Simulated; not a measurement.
# LaNb4O: from a guess to a relaxed structure, part 3 of 3

The task: take a trial cell of LaNb4O to zero force and stress.

DFT PBE, scalar-relativistic, plane waves, PAW. Earlier steps stand in the parts before.

**5. Changing settings: lower_state_search off**

File input.yaml:

```yaml
crystal:
  lattice:
    - [3.752021062, 0.0, 0.0]
    - [0.0, 3.752021062, 0.0]
    - [0.0, 0.0, 8.9241811721]
  atoms:
    - { symbol: La, position: [0.5, 0.5, 0.5] }
    - { symbol: Nb, position: [0.0, 0.0, 0.7750497652] }
    - { symbol: Nb, position: [0.5, 0.5, 0.1538309911] }
    - { symbol: Nb, position: [0.5, 0.5, 0.8461690089] }
    - { symbol: Nb, position: [0.0, 0.0, 0.2249502348] }
    - { symbol: O, position: [0.0, 0.0, 0.0] }
basis:
  ecutwfc: 420
kpoints:
  mp_grid: { grid: [10, 10, 4] }
hamiltonian:
  xc: pbe
scf:
  occupations: { method: gaussian, width: 0.1 }
  lower_state_search: "off"
output:
  forces: true
  eigenvalues: true
  stress: true
relax:
  adjacent_minimum: "off"
  f_tol: 0.01
  max_steps: 80
  cell: { stress_tol: 0.05 }
```

Launch:

```console
$ dft run input.yaml --threads 1 --pin off --max-ram 2560MiB --backend cpu --events-out ev --progress --plain --runs-dir out
```

The log of the run (excerpt; [...] marks lines left out):

```text
Warning: RAYON_NUM_THREADS=1 ignored (pool sized by the plan → 1); use --threads N
[...]
Pseudopotentials: kind: paw
Pseudopotential: La, paw, valence charge 11, recommended cutoff 420 eV (normal), La.paw
Pseudopotential: Nb, paw, valence charge 13, recommended cutoff 420 eV (normal), Nb.paw
Pseudopotential: O, paw, valence charge 6, recommended cutoff 420 eV (normal), O.paw
Functional definition: PBE
[...]
Crystal: 6 atoms, lattice volume = 125.632 Å³
[...]
    - [2.9306873766601613e-34, 3.77290167413048, 0.0]
    - [0.0, 0.0, 8.87856203238062]
  atoms:
    - { symbol: La, position: [0.5, 0.5, 0.49999999999999994] }
    - { symbol: Nb, position: [2.920757058710219e-35, -2.5732070196874924e-36, 0.7775474969314629] }
    - { symbol: Nb, position: [0.5, 0.5, 0.156622541870367] }
    - { symbol: Nb, position: [0.5, 0.5, 0.8433774581296329] }
    - { symbol: Nb, position: [2.5999416380738566e-35, -2.372697381789766e-36, 0.2224525030685371] }
    - { symbol: O, position: [2.4595848915454474e-35, 4.5950125351562375e-36, -3.2397434986344316e-20] }
```

Wall time 1.7 min (1 thread of Arm Neoverse V2, shared host); peak memory 0.55 GiB.

```
    run     ending  energy change  pressure (GPa)  gap (eV)  force (eV/Å)  cycles     time
 step 4  converged              0             0.0      0.00          0.00       -  1.7 min
variant  converged   0.0 meV/atom             0.0      0.00          0.00       -  1.7 min
```

The changed input (search for lower states) leaves the energy the same to the digits printed.

**6. Results**

This closing draws on all 3 parts. Changes of volume or cell count from the first structure of part 1.

| quantity | value |
| --- | --- |
| symmetry at the end (tolerance 0.05 Å) | space group P4/mmm (No. 123) |
| conventional cell | a = 3.773 Å, b = 3.773 Å, c = 8.879 Å, α = 90.00°, β = 90.00°, γ = 90.00° |
| volume | 21.06 Å³/atom |
| energy over the elements (uncorrected; H, N, O, F and Cl as molecules) | +0.26 eV/atom |
| gap on the mesh | none (metal) |

What this shows: The space group P4/mmm (No. 123) is kept, and the volume per atom grows by 43.3 % from the first guess. With a positive formation energy it can't be a ground state. No finished test with a distortion of lower symmetry is shown, so the end may be a saddle point. The runs treat La without spin-orbit coupling. Some metallic runs here have no spin polarisation while others do, so their energies compare only roughly. Where forces pass 15 eV/Å atoms stand far too close, the PAW spheres overlap strongly and those numbers are rough. Other magnetic orders were not searched.
